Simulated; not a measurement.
# PtSe2: interstitial H

Aim: put interstitial H into a supercell of PtSe2 (P-3m1 host), relax it, and see where its spin, its levels and any extra charge sit.

The COD entry's cell or inner coordinates are ideal or old and differ from later refinements, so a difference from it is no clean test against experiment.

Program: an electronic-structure code. Level of theory: DFT PBE, scalar-relativistic, plane waves, PAW. These are calculated values, not measurements.

2 further runs of the same task are left out: 2 that didn't finish.

### Step 1. The structure to begin with

The structure is trigonal, space group P-3m1 (No. 164). Conventional cell: a = 3.724 Å, b = 3.724 Å, c = 5.062 Å, α = 90.00°, β = 90.00°, γ = 120.00°. Around Pt (site symmetry -3m) lie 6 Se at 2.49 Å. Se (site symmetry 3m) has 3 Pt at 2.49 Å in its first shell of neighbours.

Coordinates:

```
CELL_PARAMETERS angstrom
11.17200 0.00000 0.00000
-5.58600 9.67524 0.00000
0.00000 0.00000 10.12400
ATOMIC_POSITIONS crystal
Pt 0.00000 0.00000 0.00000
Pt 0.00000 0.00000 0.50000
Pt 0.00000 0.33333 0.00000
Pt 0.00000 0.33333 0.50000
Pt 0.00000 0.66667 0.00000
Pt 0.00000 0.66667 0.50000
Pt 0.33333 0.00000 0.00000
Pt 0.33333 0.00000 0.50000
Pt 0.33333 0.33333 0.00000
Pt 0.33333 0.33333 0.50000
Pt 0.33333 0.66667 0.00000
Pt 0.33333 0.66667 0.50000
Pt 0.66667 0.00000 0.00000
Pt 0.66667 0.00000 0.50000
Pt 0.66667 0.33333 0.00000
Pt 0.66667 0.33333 0.50000
Pt 0.66667 0.66667 0.00000
Pt 0.66667 0.66667 0.50000
Se 0.11111 0.22222 0.12500
Se 0.11111 0.22222 0.62500
Se 0.11111 0.55556 0.12500
Se 0.11111 0.55556 0.62500
Se 0.11111 0.88889 0.12500
Se 0.11111 0.88889 0.62500
Se 0.44444 0.22222 0.12500
Se 0.44444 0.22222 0.62500
Se 0.44444 0.55556 0.12500
Se 0.44444 0.55556 0.62500
Se 0.44444 0.88889 0.12500
Se 0.44444 0.88889 0.62500
Se 0.77778 0.22222 0.12500
Se 0.77778 0.22222 0.62500
Se 0.77778 0.55556 0.12500
Se 0.77778 0.55556 0.62500
Se 0.77778 0.88889 0.12500
Se 0.77778 0.88889 0.62500
Se 0.22222 0.11111 0.37500
Se 0.22222 0.11111 0.87500
Se 0.22222 0.44444 0.37500
Se 0.22222 0.44444 0.87500
Se 0.22222 0.77778 0.37500
Se 0.22222 0.77778 0.87500
Se 0.55556 0.11111 0.37500
Se 0.55556 0.11111 0.87500
Se 0.55556 0.44444 0.37500
Se 0.55556 0.44444 0.87500
Se 0.55556 0.77778 0.37500
Se 0.55556 0.77778 0.87500
Se 0.88889 0.11111 0.37500
Se 0.88889 0.11111 0.87500
Se 0.88889 0.44444 0.37500
Se 0.88889 0.44444 0.87500
Se 0.88889 0.77778 0.37500
Se 0.88889 0.77778 0.87500
```

The runs take a perfect supercell of 54 atoms; the defect goes to fractional position (0.250, 0.500, 0.583).

### Step 2. The perfect supercell

input.yaml

```yaml
crystal:
  lattice:
    - [11.172, 0.0, 0.0]
    - [-5.586, 9.675236, 0.0]
    - [0.0, 0.0, 10.124]
  atoms:
    - { symbol: Pt, position: [0.0, 0.0, 0.0] }
    - { symbol: Pt, position: [0.0, 0.0, 0.5] }
    - { symbol: Pt, position: [0.0, 0.333333, 0.0] }
    - { symbol: Pt, position: [0.0, 0.333333, 0.5] }
    - { symbol: Pt, position: [0.0, 0.666667, 0.0] }
    - { symbol: Pt, position: [0.0, 0.666667, 0.5] }
    - { symbol: Pt, position: [0.333333, 0.0, 0.0] }
    - { symbol: Pt, position: [0.333333, 0.0, 0.5] }
    - { symbol: Pt, position: [0.333333, 0.333333, 0.0] }
    - { symbol: Pt, position: [0.333333, 0.333333, 0.5] }
    - { symbol: Pt, position: [0.333333, 0.666667, 0.0] }
    - { symbol: Pt, position: [0.333333, 0.666667, 0.5] }
    - { symbol: Pt, position: [0.666667, 0.0, 0.0] }
    - { symbol: Pt, position: [0.666667, 0.0, 0.5] }
    - { symbol: Pt, position: [0.666667, 0.333333, 0.0] }
    - { symbol: Pt, position: [0.666667, 0.333333, 0.5] }
    - { symbol: Pt, position: [0.666667, 0.666667, 0.0] }
    - { symbol: Pt, position: [0.666667, 0.666667, 0.5] }
    - { symbol: Se, position: [0.111111, 0.222222, 0.125] }
    - { symbol: Se, position: [0.111111, 0.222222, 0.625] }
    - { symbol: Se, position: [0.111111, 0.555556, 0.125] }
    - { symbol: Se, position: [0.111111, 0.555556, 0.625] }
    - { symbol: Se, position: [0.111111, 0.888889, 0.125] }
    - { symbol: Se, position: [0.111111, 0.888889, 0.625] }
    - { symbol: Se, position: [0.444444, 0.222222, 0.125] }
    - { symbol: Se, position: [0.444444, 0.222222, 0.625] }
    - { symbol: Se, position: [0.444444, 0.555556, 0.125] }
    - { symbol: Se, position: [0.444444, 0.555556, 0.625] }
    - { symbol: Se, position: [0.444444, 0.888889, 0.125] }
    - { symbol: Se, position: [0.444444, 0.888889, 0.625] }
    - { symbol: Se, position: [0.777778, 0.222222, 0.125] }
    - { symbol: Se, position: [0.777778, 0.222222, 0.625] }
    - { symbol: Se, position: [0.777778, 0.555556, 0.125] }
    - { symbol: Se, position: [0.777778, 0.555556, 0.625] }
    - { symbol: Se, position: [0.777778, 0.888889, 0.125] }
    - { symbol: Se, position: [0.777778, 0.888889, 0.625] }
    - { symbol: Se, position: [0.222222, 0.111111, 0.375] }
    - { symbol: Se, position: [0.222222, 0.111111, 0.875] }
    - { symbol: Se, position: [0.222222, 0.444444, 0.375] }
    - { symbol: Se, position: [0.222222, 0.444444, 0.875] }
    - { symbol: Se, position: [0.222222, 0.777778, 0.375] }
    - { symbol: Se, position: [0.222222, 0.777778, 0.875] }
    - { symbol: Se, position: [0.555556, 0.111111, 0.375] }
    - { symbol: Se, position: [0.555556, 0.111111, 0.875] }
    - { symbol: Se, position: [0.555556, 0.444444, 0.375] }
    - { symbol: Se, position: [0.555556, 0.444444, 0.875] }
    - { symbol: Se, position: [0.555556, 0.777778, 0.375] }
    - { symbol: Se, position: [0.555556, 0.777778, 0.875] }
    - { symbol: Se, position: [0.888889, 0.111111, 0.375] }
    - { symbol: Se, position: [0.888889, 0.111111, 0.875] }
    - { symbol: Se, position: [0.888889, 0.444444, 0.375] }
    - { symbol: Se, position: [0.888889, 0.444444, 0.875] }
    - { symbol: Se, position: [0.888889, 0.777778, 0.375] }
    - { symbol: Se, position: [0.888889, 0.777778, 0.875] }
basis:
  ecutwfc: 420
  fft_grid_basis: typed
kpoints:
  mp_grid: { grid: [3, 3, 1] }
hamiltonian:
  xc: pbe
  pseudopotentials: { kind: paw }
scf:
  occupations: { method: gaussian, width: 0.05 }
output:
  forces: true
  stress: false
  eigenvalues: true
  bader: false
  write_density: true
  volumetric_format: npy
```

On the command line:

```sh
$ dft run input.yaml --threads 8 --pin off --max-ram 16384MiB --backend cpu --events-out ev --progress --plain --runs-dir out
```

What it wrote, cut to the lines that bear on the results:

```text
Warning: the atoms were moved onto the symmetric positions of the space group found under crystal.symmetry.tolerance 1.0e-5 (fractional; no operation is sought that the atoms, as they stand in a round, miss by more than twice it, and no atom is moved by as much as it), and the run uses [...]
Warning: RAYON_NUM_THREADS=8 ignored (pool sized by the plan → 8); use --threads N
[...]
Pseudopotentials: kind: paw
Pseudopotential: Pt, paw, valence charge 18, recommended cutoff 420 eV (normal), Pt.paw
Pseudopotential: Se, paw, valence charge 16, recommended cutoff 420 eV (normal), Se.paw
Functional definition: PBE
[...]
Crystal: 54 atoms, lattice volume = 1094.321 Å³
Basis set: ecut = 420 eV, 21339 PW (Γ), exchange–correlation on 150×150×144 points (8 copies of the dense FFT grid, shifted against one another)
[...]
SCF iter   7: F=-422320.577205 eV  HF=-422320.577204 eV  |F-HF|=2.74e-9  |Δ(HF+E_count)|=   2.29e-7  Δρ=5.17e-7  dr2=2.58e-9  ethr=1.11e-11  ⟨swp⟩=8.0  Hψ=5693  notcnv=0
[...]
SCF converged after 7 iterations
Free energy (F): -422320.577205 eV
[...]
E sigma→0 (E₀):  -422320.564638 eV
Entropy (-TS):   -0.025133 eV (-0.465 meV/atom)
Fermi energy:    13.347469 eV
[...]
--- Forces (eV/Å), atoms counted from 1 ---
  atom   1  Pt     0.00000000     0.00000000     0.00000000
  atom   2  Pt    -0.00000000     0.00000000    -0.00000000
  atom   3  Pt    -0.00000000     0.00000000     0.00000000
  atom   4  Pt    -0.00000000     0.00000000     0.00000000
  atom   5  Pt    -0.00000000     0.00000000     0.00000000
  atom   6  Pt     0.00000000     0.00000000     0.00000000
  atom   7  Pt     0.00000000     0.00000000     0.00000000
  atom   8  Pt    -0.00000000    -0.00000000     0.00000000
[...]
--- Band table (eV) ---
[...]
```


(Part 1 of 3 ends here.)

Cost: of two of the runs behind this (inputs of 54 to 55 atoms), the shorter took 35 s of wall time and the longer 15 min, on 8 threads of Arm Neoverse N1. The machines were shared with other jobs. The program was a development build.
